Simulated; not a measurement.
# TiSi2: relaxation and properties, part 4 of 4

This session takes TiSi2 and sets out to relax cell and atoms, compute bands, density of states and charges and compare with the cell as listed.

DFT PBE, scalar-relativistic, plane waves, PAW. Earlier steps stand in the parts before.

### Step 6. Changed: hubbard.sites [{species: Ti, l: d, u_eff: 3.0}], hubbard.double_counting amf, occupations.method cold, occupations.width 0.3, chi_scale 0.1

Input file input.yaml:

```yaml
crystal:
  lattice:
    - [0.0, 4.1351811258, 4.2795976052]
    - [2.4038689107, 0.0, 4.2795976052]
    - [2.4038689107, 4.1351811258, 0.0]
  atoms:
    - { symbol: Ti, position: [0.75, 0.75, 0.75] }
    - { symbol: Ti, position: [0.5, 0.5, 0.5] }
    - { symbol: Si, position: [0.0868244589, 0.4131755411, 0.0868244589] }
    - { symbol: Si, position: [0.4131755411, 0.0868244589, 0.4131755411] }
    - { symbol: Si, position: [0.1631755411, 0.8368244589, 0.1631755411] }
    - { symbol: Si, position: [0.8368244589, 0.1631755411, 0.8368244589] }
basis:
  ecutwfc: 420
kpoints:
  mp_grid: { grid: [10, 10, 10] }
hamiltonian:
  xc: pbe
  hubbard: { sites: [{ species: Ti, l: d, u_eff: 3.0 }], double_counting: amf }
scf:
  occupations: { method: cold, width: 0.3 }
  initial_density: { chi_scale: 0.1 }
output:
  forces: true
  eigenvalues: true
  stress: true
```

Launch:

```console
> dft run input.yaml --threads 1 --pin off --max-ram 2560MiB --backend cpu --events-out ev --progress --plain --runs-dir out
```

What it wrote, shortened:

```text
Warning: RAYON_NUM_THREADS=1 ignored (pool sized by the plan → 1); use --threads N
Ti: projections on atomic orbitals take those of the free atom [Ne] 3s2 3p6 3d2 4s2, of charge +0.00 (hamiltonian.pseudopotentials.projection_atoms); the dataset's partial waves leave at most 4.1e-7 of an orbital's norm unspanned inside its sphere
[...]
  atom   4  Si     0.00000000    -0.01484473     0.00000000
  atom   5  Si     0.00000000    -0.01484473     0.00000000
  atom   6  Si     0.00000000     0.01484473    -0.00000000
[...]
--- Stress (GPa, compression-positive) ---
        0.068391       0.000000       0.000000
        0.000000       0.594894       0.000000
        0.000000       0.000000      -0.617116
  P = ⅓ Tr σ = 0.0154 GPa (0.154 kbar)
--- Band table (eV; the first three rows and the last of 171) ---
[... band rows left out ...]
[...]
Occupation matrices written to <dir>
```

Run time: 28 s. Hardware: 1 thread of Arm Neoverse V2, shared host; peak memory 0.89 GiB.

| run | ending | energy change | pressure (GPa) | gap (eV) | force (eV/Å) | cycles | time |
| --- | --- | --- | --- | --- | --- | --- | --- |
| step 5 | converged | 0 | 0.0 | 0.00 | 0.00 | 6 | 2.4 min |
| variant | converged | -5.6 meV/atom (σ→0) (U changed: no physical gain or loss) | 0.0 | 0.00 | 0.01 | 8 | 28 s |

Changing the Hubbard U, smearing and start moves the energy by -5.6 meV/atom (σ→0 values). The U term adds an energy of its own, so the shift says nothing about which run is better.

### Step 7. The cell as listed, for comparison

Input file input.yaml:

```yaml
crystal:
  lattice:
    - [0.0, 4.118, 4.2615]
    - [2.3865, 0.0, 4.2615]
    - [2.3865, 4.118, 0.0]
  atoms:
    - { symbol: Ti, position: [0.75, 0.75, 0.75] }
    - { symbol: Ti, position: [0.5, 0.5, 0.5] }
    - { symbol: Si, position: [0.083, 0.417, 0.083] }
    - { symbol: Si, position: [0.417, 0.083, 0.417] }
    - { symbol: Si, position: [0.167, 0.833, 0.167] }
    - { symbol: Si, position: [0.833, 0.167, 0.833] }
basis:
  ecutwfc: 420
kpoints:
  mp_grid: { grid: [10, 10, 10] }
hamiltonian:
  xc: pbe
scf:
  occupations: { method: gaussian, width: 0.1 }
output:
  forces: true
  stress: true
  eigenvalues: true
  populations: true
  write_density: true
  write_potential: true
  elf: true
  volumetric_format: npy
```

Launch:

```console
> dft run input.yaml --threads 1 --pin off --max-ram 2560MiB --backend cpu --events-out ev --progress --plain --runs-dir out
```

What it wrote, shortened:

```text
[...]
SCF converged after 6 iterations
Free energy (F): -7545.908783 eV
[...]
E sigma→0 (E₀):  -7545.903748 eV
Entropy (-TS):   -0.010071 eV (-1.678 meV/atom)
Fermi energy:    12.668929 eV
[...]
--- Forces (eV/Å), atoms counted from 1 ---
  atom   1  Ti     0.00000000     0.00000000     0.00000000
  atom   2  Ti     0.00000000     0.00000000     0.00000000
  atom   3  Si     0.00000000     0.20117936     0.00000000
[...]
        0.000000       1.743574       0.000000
        0.000000       0.000000       2.101843
  P = ⅓ Tr σ = 2.2844 GPa (22.844 kbar)
--- Band table (eV; the first three rows and the last of 171) ---
[... band rows left out ...]
[...]
--- Löwdin populations: 6 sites ---
  site symbol       q [e]
     0     Ti     11.6171
     1     Ti     11.6171
     2     Si      4.0825
     3     Si      4.0825
     4     Si      4.0825
     5     Si      4.0825
  spilling = 0.010893 (of n_electrons = 40.000000)
```

Wall time 26 s (1 thread of Arm Neoverse V2, shared host); peak memory 0.54 GiB.

By site:

| atom | Löwdin electrons |
| --- | --- |
| Ti1 | 11.62 |
| Ti2 | 11.62 |
| Si3 | 4.08 |
| Si4 | 4.08 |
| Si5 | 4.08 |
| Si6 | 4.08 |

The Löwdin counts miss 0.44 of the 40 electrons, which the atomic orbitals do not span, so they are no charges.

The maps below are laid out on this run's own conventional cell (a, b, c = 4.773, 8.236, 8.523 Å).

Density in a lattice plane of the grid's cell (edges 8.24 and 8.52 Å, at 0.000 of the third edge), which holds Ti and Si.

Values in e/Å³, 12 rows by 12 columns:
```
 0.18  0.33  0.41  0.36  0.21  0.44  2.12  0.44  0.21  0.36  0.41  0.33
 0.17  0.24  0.30  0.23  0.21  0.26  0.27  0.26  0.21  0.23  0.30  0.24
 0.28  0.29  0.26  0.23  0.26  0.29  0.28  0.29  0.26  0.23  0.26  0.29
 0.27  0.26  0.21  0.23  0.30  0.24  0.17  0.24  0.30  0.23  0.21  0.26
 2.13  0.44  0.21  0.36  0.41  0.33  0.18  0.33  0.41  0.36  0.21  0.44
10.15  2.44  0.26  0.38  0.05  0.33  0.26  0.33  0.05  0.38  0.26  2.44
 2.12  0.44  0.21  0.36  0.41  0.33  0.18  0.33  0.41  0.36  0.21  0.44
 0.27  0.26  0.21  0.23  0.30  0.24  0.17  0.24  0.30  0.23  0.21  0.26
 0.28  0.29  0.26  0.23  0.26  0.29  0.28  0.29  0.26  0.23  0.26  0.29
 0.17  0.24  0.30  0.23  0.21  0.26  0.27  0.26  0.21  0.23  0.30  0.24
 0.18  0.33  0.41  0.36  0.21  0.44  2.13  0.44  0.21  0.36  0.41  0.33
 0.26  0.33  0.05  0.38  0.26  2.44 10.15  2.44  0.26  0.38  0.05  0.33
```
Columns run along the first of these edges and rows up along the second, over one cell in 12 and 12 even steps from the bottom left corner. Atoms in the plane (fractional): Ti at (0.00, 0.50), Ti at (0.50, 0.00), Si at (0.17, 0.00), Si at (0.67, 0.50), Si at (0.33, 0.50), Si at (0.83, 0.00).

ELF in the same plane.

Ten even steps from ' ' (0.00) to '@' (0.74):
```
==**##++==**@@@@++..++%%**%%++..++@@@@**==++##**
::==##@@@@@@@@##++--..----::..--++##@@@@@@@@##==
..::++%%%%##++==++**++==--==++**++==++##%%%%++::
--==**##**--::--++%%%%%%##%%%%%%++--::--**##**==
####%%%%++::..::++##%%######%%%%++::..::++%%%%##
##%%%%%%++--::--**##**==--==**##**--::--++%%%%%%
--==++**++==++##%%%%++::..::++%%%%##++==++**++==
----..--++##@@@@@@@@##==::==##@@@@@@@@##++--..::
**%%++..++@@@@**==++##**==**##++==**@@@@++..++%%
  ++##..++@@%%==%%--++##**##++--%%==%%@@++..##++
**%%++..++@@@@**==++##**==**##++==**@@@@++..++%%
--::..--++##@@@@@@@@##==::==##@@@@@@@@##++--..--
--==++**++==++##%%%%++::..::++%%%%##++==++**++==
##%%%%%%++--::--**##**==--==**##**--::--++%%%%%%
####%%%%++::..::++%%%%######%%%%++::..::++##%%##
--==**##**--::--++%%%%%%##%%%%%%++--::--**##**==
..::++%%%%##++==++**++==--==++**++==++##%%%%++::
::==##@@@@@@@@##++--..::----..--++##@@@@@@@@##==
==**##++==**@@@@++..++%%**%%++..++@@@@**==++##**
**##++--%%==%%@@++..##++  ++##..++@@%%==%%--++##
```
Columns run along the first of these edges and rows up along the second, over one cell in 24 and 20 even steps from the bottom left corner. Atoms in the plane (fractional): Ti at (0.00, 0.50), Ti at (0.50, 0.00), Si at (0.17, 0.00), Si at (0.67, 0.50), Si at (0.33, 0.50), Si at (0.83, 0.00).

Both are smooth fields of the valence electrons: close to the nuclei they are not physical.

Outside the cores ELF peaks at 0.78 on the Si–Ti line, 1.0 Å from Si; 0.78 beside Si, off the lines to its neighbours, 1.0 Å from Si; 0.77 on the Si–Si line, 1.1 Å from Si.

### Step 8. The listed cell with its atoms relaxed

Changes to input.yaml since step 7:

```diff
@@ -24,6 +24,5 @@
   eigenvalues: true
-  populations: true
-  write_density: true
-  write_potential: true
-  elf: true
-  volumetric_format: npy
+relax:
+  adjacent_minimum: "off"
+  f_tol: 0.01
+  max_steps: 40
```

Launch:

```console
> dft run input.yaml --threads 1 --pin off --max-ram 2560MiB --backend cpu --events-out ev --progress --plain --runs-dir out
```

What it wrote, shortened:

```text
Warning: output.stress: scf.convergence.dr2_threshold = 1e-7 eV (the SCF's general default) is looser than the 6e-10 eV advised for a printed stress (1e-10 eV for each atom of the cell: 6). What an SCF threshold leaves in a stress goes as its square root, and in the free energy as the [...]
Warning: RAYON_NUM_THREADS=1 ignored (pool sized by the plan → 1); use --threads N
[...]
[... 3 set-up lines as earlier in the session ...]
[...]
[... band rows left out ...]
[...]
--- Relaxed structure (4 steps of the walk, 4 accepted, 0 SCFs on fresh bases) ---
  F+E_penalty+E_count = -7545.92132008 eV   max|allowed force component| = 1.012e-4 eV/Å
  atoms:
    - { symbol: Ti, position: [0.7500000000000001, 0.7499999999999999, 0.75] }
    - { symbol: Ti, position: [0.5, 0.5, 0.5] }
    - { symbol: Si, position: [0.08677377205236561, 0.4132262279476344, 0.08677377205236558] }
    - { symbol: Si, position: [0.4132262279476344, 0.08677377205236558, 0.4132262279476344] }
    - { symbol: Si, position: [0.16322622794763442, 0.8367737720523656, 0.16322622794763442] }
    - { symbol: Si, position: [0.8367737720523656, 0.16322622794763442, 0.8367737720523656] }
```

Wall time 74 s (1 thread of Arm Neoverse V2, shared host); peak memory 0.56 GiB.

Step by step:

```csv
step,energy from step 1 (eV/cell),largest force component (eV/Å)
1,0.0000,0.2012
2,-0.0093,0.1031
3,-0.0125,0.0001
4,-0.0125,0.0001
```

Step 1 is the start.

### Step 9. Outcome

What follows sums up all 4 parts. Changes of volume or cell count from the first structure of part 1.

```
                                                                                                                                                                     quantity                                                                      value
                                                                                                                                                  relaxed cell (conventional)  a = 4.808 Å, b = 8.270 Å, c = 8.559 Å, α = 90.00°, β = 90.00°, γ = 90.00°
                                                                                                                                                         space group (0.01 Å)                                                              Fddd (No. 70)
                                                                                                                                                                       volume                                                              14.18 Å³/atom
                                                                                                      formation energy (elements from runs with the same settings, not shown)                                                              -0.56 eV/atom
                                                                                                                                                                          gap                                                               none (metal)
                                                                                                                                                    states at the Fermi level                                                       2.33 per eV per cell
                                                                                                                                                                Bader charges                                                       Ti +1.15, Si -0.58 e
                                                                                                                                                                  listed cell             3.6 meV/atom above the relaxed cell, 2.3 GPa, gap none (metal)
                                                                                                                                                   listed cell, atoms relaxed             1.6 meV/atom above the relaxed cell, 2.3 GPa, gap none (metal)
                                                                                                                      step 4, run with symmetry.detect false (against step 3)                                                               0.0 meV/atom
step 6, run with hubbard.sites [{species: Ti, l: d, u_eff: 3.0}], hubbard.double_counting amf, occupations.method cold, occupations.width 0.3, chi_scale 0.1 (against step 5)                                                              -5.6 meV/atom
```

What this shows: The relaxed volume is 1.6 % larger than at the start. PBE usually gives cells somewhat too large. There is no gap at this level. Of the projected weight within 0.25 eV of the Fermi level, the largest part is Ti 3d (72 %). Charge transfer between the atoms is strong (Bader charges up to 1.2 e). 
